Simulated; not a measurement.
# Molecular dynamics of Si$_{8}$GeO$_{16}$

The input (input.yaml):

```yaml
accuracy: low
crystal:
  lattice:
    - [-4.1617, -4.1617, 0.0]
    - [4.1617, -4.1617, 0.0]
    - [0.0, 0.0, 5.3266]
  atoms:
    - { symbol: Si, position: [0.50399548, 0.4769127, -0.00029271] }
    - { symbol: Si, position: [0.02226064, 0.526716, 0.26587065] }
    - { symbol: O, position: [0.21152007, 0.52018033, -0.00027728] }
    - { symbol: O, position: [0.03052508, 0.24107413, 0.28171772] }
    - { symbol: O, position: [0.85921862, 0.60657938, -0.00028168] }
    - { symbol: O, position: [0.00326459, 0.81954453, 0.29200279] }
    - { symbol: Si, position: [0.50749138, 0.48465902, 0.49971608] }
    - { symbol: Si, position: [0.02226509, 0.52670888, 0.73356327] }
    - { symbol: O, position: [0.2143434, 0.53579055, 0.49970823] }
    - { symbol: O, position: [0.03057422, 0.24107554, 0.71769654] }
    - { symbol: O, position: [0.80679963, 0.50786425, 0.49972034] }
    - { symbol: O, position: [0.00328223, 0.8195389, 0.70744953] }
    - { symbol: Si, position: [0.00197123, -0.10432433, -0.00027782] }
    - { symbol: Si, position: [0.47431232, -0.02452124, 0.25449098] }
    - { symbol: O, position: [0.6341649, -0.04675648, -0.00026757] }
    - { symbol: O, position: [0.50964304, 0.67479867, 0.25283202] }
    - { symbol: O, position: [0.2770891, -0.02885104, -0.0002778] }
    - { symbol: O, position: [0.47148419, 0.28473621, 0.25903739] }
    - { symbol: Si, position: [-0.00554711, 0.03692203, 0.4997212] }
    - { symbol: Si, position: [0.4743141, -0.02451038, 0.74495248] }
    - { symbol: O, position: [0.68849127, 0.00515767, 0.49972724] }
    - { symbol: O, position: [0.50963651, 0.67480627, 0.74659682] }
    - { symbol: O, position: [0.29813451, -0.01624273, 0.49971616] }
    - { symbol: O, position: [0.47146349, 0.28474015, 0.74039302] }
    - { symbol: Ge, position: [0.82406604, 0.21277741, 0.9996969] }
basis:
  ecutwfc: 420.0
kpoints:
  mp_grid: { grid: [2, 2, 2] }
hamiltonian:
  xc: pbesol
  pseudopotentials: { kind: paw, paw: { folder: soft_1 } }
scf:
  occupations: { method: fermi_dirac, width: 0.05 }
  lower_state_search: "off"
md:
  timestep: 1
  n_steps: 160
  ensemble: nvt_langevin
  temperature: 600.0
  initial_velocities: maxwell_boltzmann
  seed: 174191
  friction: 0.02
```

Run as:

```bash
$ dft run input.yaml --threads 1 --pin off --max-ram 3072MiB --backend cpu --events-out ev --progress --plain --runs-dir out
```

It starts from a relaxed structure.

Output, in part (step lines):

```
md step     0: t =     0.00 fs  T =   576.0 K  F+E_penalty+E_count = -18208.93882968 eV  E_kin = 1.861344 eV  (11 SCF iters)
md step     1: t =     1.00 fs  T =   552.3 K  F+E_penalty+E_count = -18208.91465210 eV  E_kin = 1.784846 eV  (7 SCF iters)
md step     2: t =     2.00 fs  T =   587.5 K  F+E_penalty+E_count = -18208.84258906 eV  E_kin = 1.898415 eV  (7 SCF iters)
md step     3: t =     3.00 fs  T =   588.2 K  F+E_penalty+E_count = -18208.72303180 eV  E_kin = 1.900668 eV  (7 SCF iters)
md step     4: t =     4.00 fs  T =   552.6 K  F+E_penalty+E_count = -18208.56630723 eV  E_kin = 1.785858 eV  (7 SCF iters)
md step     5: t =     5.00 fs  T =   459.9 K  F+E_penalty+E_count = -18208.39183289 eV  E_kin = 1.486212 eV  (6 SCF iters)
md step     6: t =     6.00 fs  T =   411.7 K  F+E_penalty+E_count = -18208.21269304 eV  E_kin = 1.330520 eV  (5 SCF iters)
md step     7: t =     7.00 fs  T =   350.0 K  F+E_penalty+E_count = -18208.05033714 eV  E_kin = 1.130873 eV  (5 SCF iters)
[... lines left out ...]
md step   160: t =   160.00 fs  T =   534.0 K  F+E_penalty+E_count = -18206.59452583 eV  E_kin = 1.725770 eV  (7 SCF iters)
```

The steps, from the saved trajectory:

```
time (fs)  T (K)  potential energy less start (eV)
      0.0    576                             0.000
      5.0    460                             0.547
     10.0    318                             1.173
     15.0    364                             1.287
     20.0    365                             1.476
     25.0    333                             1.560
     30.0    546                             1.284
     35.0    569                             1.292
     40.0    444                             1.611
     45.0    416                             1.579
     50.0    516                             1.429
     55.0    639                             1.466
     60.0    476                             1.944
     65.0    530                             1.657
     70.0    595                             1.365
     75.0    455                             1.663
     80.0    473                             1.675
     85.0    636                             1.383
     90.0    598                             1.562
     95.0    443                             1.832
    100.0    545                             1.785
    105.0    516                             1.793
    110.0    709                             1.585
    115.0    658                             1.625
    120.0    551                             1.959
    125.0    430                             2.167
    130.0    509                             2.067
    135.0    605                             1.647
    140.0    663                             1.620
    145.0    507                             2.029
    150.0    569                             2.059
    155.0    526                             1.979
    160.0    534                             2.344
```

All steps were run. A run of 0.16 ps of so small a system gives no equilibrium averages. Limits of this set-up: coarse k mesh, PAW files made for another functional, low accuracy level.

Mean squared displacements from the first frame to the last, about the centre of mass: Si 0.01 Å², O 0.02 Å², Ge 0.01 Å².

Last frame:

```xyz
25
Lattice="-4.1617 -4.1617 0.0000 4.1617 -4.1617 0.0000 0.0000 0.0000 5.3266" Properties=species:S:1:pos:R:3
Si 0.053 -4.094 0.067
Si 2.243 -2.267 1.608
O 1.417 -3.033 0.162
O 1.071 -1.092 1.543
O -0.971 -6.083 0.240
O 3.631 -3.387 1.718
Si -0.038 -4.145 2.759
Si 2.108 -2.310 4.139
O 1.471 -3.146 2.856
O 0.767 -1.367 3.905
O -1.262 -5.446 2.877
O 3.465 -3.326 3.981
Si -0.316 0.468 0.125
Si -1.926 -1.849 1.485
O -2.801 -2.403 0.104
O 0.842 -4.902 1.460
O -1.089 -1.021 0.281
O -0.587 -3.158 1.509
Si 0.428 -0.134 2.824
Si -1.973 -1.846 4.078
O -2.615 -3.026 2.953
O 0.738 -5.030 4.042
O -1.305 -1.116 2.768
O -0.617 -3.102 4.098
Ge -2.451 -4.245 5.442
```

The run took 17 min on 1 thread of Arm Neoverse V1, with other jobs on the host, peak memory 0.55 GiB.
